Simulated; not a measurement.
# H8N2OSi2: one molecule under many settings

Aim: run H8N2OSi2 under a spread of inputs, and see what each costs and gives.

Program: an electronic-structure code, Gaussian basis. Level of theory: the settings change from run to run. These are calculated values, not measurements.

### Step 1. The relaxed structure

An earlier PBE0-D4 in a triple-zeta def2 set relaxation fixed the geometry.

SMILES `N[SiH2]O[SiH2]N`, 13 atoms, charge 0, spin multiplicity 1.

Atoms are counted from 1 here; the program's logs count them from 0.

Bond lengths: N1–Si2 1.704 Å, N1–H6 1.007 Å, N1–H7 1.007 Å, Si2–O3 1.635 Å, Si2–H8 1.484 Å, Si2–H9 1.484 Å, O3–Si4 1.635 Å, Si4–N5 1.704 Å, Si4–H10 1.484 Å, Si4–H11 1.484 Å, N5–H12 1.007 Å, N5–H13 1.007 Å. Angles: Si2–N1–H6 121.1°, Si2–N1–H7 121.1°, H6–N1–H7 111.4°, N1–Si2–O3 114.6°, N1–Si2–H8 107.2°, N1–Si2–H9 107.1°, O3–Si2–H8 108.0°, O3–Si2–H9 108.0°, H8–Si2–H9 112.0°, Si2–O3–Si4 152.0°, O3–Si4–N5 114.6°, O3–Si4–H10 108.0°, O3–Si4–H11 108.0°, N5–Si4–H10 107.2°, N5–Si4–H11 107.2°, H10–Si4–H11 112.0°, Si4–N5–H12 121.1°, Si4–N5–H13 121.1° and more.

Geometry (Å):

```
atom    x (Å)    y (Å)    z (Å)
  N1   0.8571   2.0360  -1.6414
 Si2  -0.2626   0.7614  -1.4792
  O3  -0.1555  -0.0618  -0.0710
 Si4  -0.6086  -1.2694   0.9331
  N5   0.3014  -1.3748   2.3702
  H6   0.7376   2.8997  -1.1384
  H7   1.8285   1.8537  -1.8320
  H8  -0.0067  -0.1913  -2.5882
  H9  -1.6191   1.3579  -1.5597
 H10  -0.4386  -2.5552   0.2112
 H11  -2.0204  -1.0339   1.3251
 H12   0.1687  -0.7151   3.1189
 H13   1.2387  -1.7419   2.3664
```

### Step 2. PBEsol/cc-pVTZ-DK

This run has a point charge of 2.00 e beside it, D3(BJ) dispersion.

in.yaml reads:

```yaml
crystal:
  periodic: [false, false, false]
  atoms:
    - {symbol: N, position_ang: [0.857079, 2.035970, -1.641435]}
    - {symbol: Si, position_ang: [-0.262627, 0.761396, -1.479156]}
    - {symbol: O, position_ang: [-0.155532, -0.061759, -0.071002]}
    - {symbol: Si, position_ang: [-0.608609, -1.269442, 0.933075]}
    - {symbol: N, position_ang: [0.301422, -1.374817, 2.370211]}
    - {symbol: H, position_ang: [0.737557, 2.899659, -1.138392]}
    - {symbol: H, position_ang: [1.828533, 1.853676, -1.832043]}
    - {symbol: H, position_ang: [-0.006727, -0.191256, -2.588195]}
    - {symbol: H, position_ang: [-1.619125, 1.357891, -1.559724]}
    - {symbol: H, position_ang: [-0.438608, -2.555161, 0.211239]}
    - {symbol: H, position_ang: [-2.020414, -1.033901, 1.325109]}
    - {symbol: H, position_ang: [0.168734, -0.715123, 3.118855]}
    - {symbol: H, position_ang: [1.238717, -1.741933, 2.366358]}
basis:
  gaussian: {orbitals: cc-pVTZ-DK, point_charges: [{charge: 2.00, position_ang: [5.945, 0.657, -0.278]}]}
hamiltonian: {xc: {name: PBEsol}, dispersion: d3bj}
output: {forces: true}
```

On the command line:

```console
dft run in.yaml --threads 2 --pin off --events-out ev --progress --plain --max-ram 32768MiB --backend cpu
```

What it wrote (excerpt; [...] marks lines left out):

```text
Functional definition: PBEsol
  name "PBEsol"
  cite "Perdew et al., Phys. Rev. Lett. 100, 136406 (2008) doi:10.1103/PhysRevLett.100.136406"
  cite "Perdew, Burke & Ernzerhof, Phys. Rev. Lett. 77, 3865 (1996) doi:10.1103/PhysRevLett.77.3865"
  parent pbesol
[...]
1541 factors; their error is unknown
[...]
mean field -20892.80011996 eV, -767.7962427601 hartree, gradient 5.0e-5 eV, S^2 0.000000; 0 other end points of the search recorded, 0 dependent functions left out
[...]
reference -20892.80017125 eV, -767.7962446447 hartree; 29, 29 occupied and 241, 241 virtual orbitals, 1541 factors
Total energy: -20892.91343539 eV, -767.8004070253 hartree
Relativity: scalar
Atom 0 at     0.857079     2.035970    -1.641435 Å, force     0.334400     0.074853    -0.005205 eV/Å
Atom 1 at    -0.262627     0.761396    -1.479156 Å, force    -0.895819    -0.251705    -0.256531 eV/Å
Atom 2 at    -0.155532    -0.061759    -0.071002 Å, force     0.681932     0.428373    -0.044693 eV/Å
Atom 3 at    -0.608609    -1.269442     0.933075 Å, force    -0.729435    -0.556388     0.287499 eV/Å
Atom 4 at     0.301422    -1.374817     2.370211 Å, force     0.132987     0.026327    -0.141428 eV/Å
Atom 5 at     0.737557     2.899659    -1.138392 Å, force    -0.140103     0.478328     0.191669 eV/Å
Atom 6 at     1.828533     1.853676    -1.832043 Å, force     0.347045    -0.014683    -0.239362 eV/Å
Atom 7 at    -0.006727    -0.191256    -2.588195 Å, force     0.197897    -0.131100    -0.195161 eV/Å
Atom 8 at    -1.619125     1.357891    -1.559724 Å, force    -0.087310     0.134250    -0.031913 eV/Å
Atom 9 at    -0.438608    -2.555161     0.211239 Å, force     0.140999    -0.190139    -0.127655 eV/Å
Atom 10 at    -2.020414    -1.033901     1.325109 Å, force    -0.131612     0.054358     0.053777 eV/Å
Atom 11 at     0.168734    -0.715123     3.118855 Å, force    -0.145953     0.262394     0.418968 eV/Å
Atom 12 at     1.238717    -1.741933     2.366358 Å, force     0.335527    -0.294051     0.094932 eV/Å
Dipole moment:    -0.031567     0.172263     0.275298 e Å
```

It took 10 s on 2 threads, shared host.

Largest force 0.965 eV/Å, dipole 1.57 D.

### Step 3. revPBE/def2-SVP

This run has atoms shaken by 0.03 Å, density fitting with def2-universal-jkfit, finite nuclei, a point charge of 1.00 e beside it, D3(BJ) with three-body dispersion, high accuracy.

in.yaml reads:

```yaml
crystal:
  periodic: [false, false, false]
  atoms:
    - {symbol: N, position_ang: [0.852541, 2.018032, -1.707812]}
    - {symbol: Si, position_ang: [-0.236463, 0.712334, -1.475327]}
    - {symbol: O, position_ang: [-0.164984, -0.012105, -0.067530]}
    - {symbol: Si, position_ang: [-0.600897, -1.228410, 0.982314]}
    - {symbol: N, position_ang: [0.319258, -1.367806, 2.356007]}
    - {symbol: H, position_ang: [0.734547, 2.899620, -1.160075]}
    - {symbol: H, position_ang: [1.842613, 1.865941, -1.831203]}
    - {symbol: H, position_ang: [0.043439, -0.214331, -2.547042]}
    - {symbol: H, position_ang: [-1.613632, 1.322255, -1.558138]}
    - {symbol: H, position_ang: [-0.405614, -2.576031, 0.225176]}
    - {symbol: H, position_ang: [-2.086506, -1.060450, 1.266323]}
    - {symbol: H, position_ang: [0.190570, -0.699933, 3.056706]}
    - {symbol: H, position_ang: [1.192592, -1.748005, 2.375502]}
basis:
  gaussian: {orbitals: def2-SVP, fitting: {mean_field: def2-universal-jkfit}, nuclear_model: gaussian, point_charges: [{charge: 1.00, position_ang: [4.447, -0.048, -0.645]}]}
hamiltonian: {xc: {name: revPBE}, dispersion: d3bjatm}
accuracy: high
```

The command is unchanged.

What it wrote:

```text
Functional definition: revPBE
  name "revPBE"
  cite "Zhang & Yang, Phys. Rev. Lett. 80, 890 (1998) doi:10.1103/PhysRevLett.80.890"
  cite "Perdew, Burke & Ernzerhof, Phys. Rev. Lett. 77, 3865 (1996) doi:10.1103/PhysRevLett.77.3865"
  parameter kappa = 1.245
  parameter beta = 0.06672455060314922
  exchange = pbe_x(kappa = kappa, mu = beta*pi^2/3)
  correlation = pbe_c(beta = beta)
631 factors; integrals over basis functions are off by at most 3.7e-1 eV
mean field evaluation 1: about -20883.8608 eV, gradient 9.6e1 eV
mean field evaluation 2: about -20833.8166 eV, gradient 1.7e2 eV
mean field evaluation 4: about -20901.1941 eV, gradient 1.3e1 eV
mean field evaluation 8: about -20901.5376 eV, gradient 3.1e-1 eV
mean field evaluation 16: about -20901.5378 eV, gradient 1.8e-6 eV
mean field -20901.53779498 eV, -768.1173463942 hartree, gradient 4.9e-8 eV, S^2 0.000000; 0 other end points of the search recorded, 0 dependent functions left out
reference -20901.53780027 eV, -768.1173465887 hartree; 29, 29 occupied and 89, 89 virtual orbitals, 631 factors
Total energy: -20902.18338588 eV, -768.1410714223 hartree
```

It took 6.5 s on 2 threads, shared host.

### Step 4. CAM-B3LYP/def2-mTZVPP

Options: atoms shaken by 0.15 Å, a grid of angular degree 11, D3(BJ) with three-body dispersion.

in.yaml reads:

```yaml
crystal:
  periodic: [false, false, false]
  atoms:
    - {symbol: N, position_ang: [0.868803, 2.339429, -1.660504]}
    - {symbol: Si, position_ang: [-0.154386, 0.874499, -1.632858]}
    - {symbol: O, position_ang: [-0.066868, -0.027502, -0.200937]}
    - {symbol: Si, position_ang: [-0.552184, -1.382171, 1.100712]}
    - {symbol: N, position_ang: [0.239094, -1.381472, 2.563743]}
    - {symbol: H, position_ang: [0.780116, 2.947151, -1.404285]}
    - {symbol: H, position_ang: [1.828177, 1.804501, -1.961121]}
    - {symbol: H, position_ang: [0.147461, -0.075131, -2.487712]}
    - {symbol: H, position_ang: [-1.150664, 1.135431, -1.671697]}
    - {symbol: H, position_ang: [-0.419492, -2.915016, 0.344447]}
    - {symbol: H, position_ang: [-2.117000, -0.840545, 1.199636]}
    - {symbol: H, position_ang: [0.375647, -0.725533, 3.212481]}
    - {symbol: H, position_ang: [1.229893, -1.440427, 2.332041]}
basis:
  gaussian: {orbitals: def2-mTZVPP, final_grid: {core_spheres: 5, valence_spheres: 4, degree: 11}}
hamiltonian: {xc: {name: CAM-B3LYP}, dispersion: d3bjatm}
```

Same command.

What it wrote (excerpt; [...] marks lines left out):

```text
Functional definition: CAM-B3LYP
  name "CAM-B3LYP"
  cite "Yanai, Tew & Handy, Chem. Phys. Lett. 393, 51 (2004) doi:10.1016/j.cplett.2004.06.011"
  cite "Iikura, Tsuneda, Yanai & Hirao, J. Chem. Phys. 115, 3540 (2001) doi:10.1063/1.1383587"
  cite "Becke, Phys. Rev. A 38, 3098 (1988) doi:10.1103/PhysRevA.38.3098"
  cite "Lee, Yang & Parr, Phys. Rev. B 37, 785 (1988) doi:10.1103/PhysRevB.37.785"
  cite "Vosko, Wilk & Nusair, Can. J. Phys. 58, 1200 (1980) doi:10.1139/p80-159"
[...]
  # Exact exchange under (alpha + beta erf(omega r))/r, Becke's under what is left of 1/r.
[...]
1411 factors; their error is unknown
555 factors; integrals over basis functions are off by at most 7.0e-6 eV
[...]
mean field -20903.87959147 eV, -768.2034058279 hartree, gradient 2.7e-5 eV, S^2 0.000000; 0 other end points of the search recorded, 0 dependent functions left out
reference -20903.87972033 eV, -768.2034105635 hartree; 29, 29 occupied and 137, 137 virtual orbitals, 1411 factors
Total energy: -20904.09576281 eV, -768.2113499783 hartree
```

Run time: 6 s. Hardware: 2 threads, shared host.

### Step 5. B97/def2-SVPD

This run has the search for lower states set to full.

in.yaml reads:

```yaml
crystal:
  periodic: [false, false, false]
  atoms:
    - {symbol: N, position_ang: [0.857079, 2.035970, -1.641435]}
    - {symbol: Si, position_ang: [-0.262627, 0.761396, -1.479156]}
    - {symbol: O, position_ang: [-0.155532, -0.061759, -0.071002]}
    - {symbol: Si, position_ang: [-0.608609, -1.269442, 0.933075]}
    - {symbol: N, position_ang: [0.301422, -1.374817, 2.370211]}
    - {symbol: H, position_ang: [0.737557, 2.899659, -1.138392]}
    - {symbol: H, position_ang: [1.828533, 1.853676, -1.832043]}
    - {symbol: H, position_ang: [-0.006727, -0.191256, -2.588195]}
    - {symbol: H, position_ang: [-1.619125, 1.357891, -1.559724]}
    - {symbol: H, position_ang: [-0.438608, -2.555161, 0.211239]}
    - {symbol: H, position_ang: [-2.020414, -1.033901, 1.325109]}
    - {symbol: H, position_ang: [0.168734, -0.715123, 3.118855]}
    - {symbol: H, position_ang: [1.238717, -1.741933, 2.366358]}
basis:
  gaussian: {orbitals: def2-SVPD}
hamiltonian: {xc: {name: B97}}
scf: {lower_state_search: full}
output: {forces: true}
```

Launched as before.

What it wrote (excerpt; [...] marks lines left out):

```text
Functional definition: B97
  name "B97"
  cite "Becke, J. Chem. Phys. 107, 8554 (1997) doi:10.1063/1.475007"
[...]
      + integral(e_c_pw_opposite_spin*poly(b97_u_opposite, cos0, cos1, cos2))
1521 factors; their error is unknown
[...]
mean field -20904.25871480 eV, -768.2173383535 hartree, gradient 1.0e-5 eV, S^2 0.000000; 0 other end points of the search recorded, 0 dependent functions left out
[...]
reference -20904.25874942 eV, -768.2173396257 hartree; 29, 29 occupied and 146, 146 virtual orbitals, 1521 factors
Total energy: -20904.25874942 eV, -768.2173396257 hartree
Atom 0 at     0.857079     2.035970    -1.641435 Å, force     0.225539     0.301559    -0.100090 eV/Å
Atom 1 at    -0.262627     0.761396    -1.479156 Å, force    -0.463028     0.088333    -0.856811 eV/Å
Atom 2 at    -0.155532    -0.061759    -0.071002 Å, force     0.364571     0.251535     0.264126 eV/Å
Atom 3 at    -0.608609    -1.269442     0.933075 Å, force    -0.614205    -0.746980     0.148015 eV/Å
Atom 4 at     0.301422    -1.374817     2.370211 Å, force     0.165718    -0.078594     0.343789 eV/Å
Atom 5 at     0.737557     2.899659    -1.138392 Å, force    -0.018492     0.290263     0.119138 eV/Å
Atom 6 at     1.828533     1.853676    -1.832043 Å, force     0.302115    -0.017372    -0.084454 eV/Å
Atom 7 at    -0.006727    -0.191256    -2.588195 Å, force     0.014040    -0.077383    -0.095274 eV/Å
Atom 8 at    -1.619125     1.357891    -1.559724 Å, force    -0.113766     0.046163    -0.013532 eV/Å
Atom 9 at    -0.438608    -2.555161     0.211239 Å, force     0.006534    -0.108766    -0.059272 eV/Å
Atom 10 at    -2.020414    -1.033901     1.325109 Å, force    -0.118447     0.012555     0.030433 eV/Å
Atom 11 at     0.168734    -0.715123     3.118855 Å, force    -0.032363     0.170221     0.262848 eV/Å
Atom 12 at     1.238717    -1.741933     2.366358 Å, force     0.281784    -0.131533     0.041083 eV/Å
Dipole moment:     0.364004     0.211489     0.230193 e Å
```

It took 22 s on 2 threads, shared host.

Largest force 0.978 eV/Å, dipole 2.30 D.

(Part 1 of 2 ends here.)
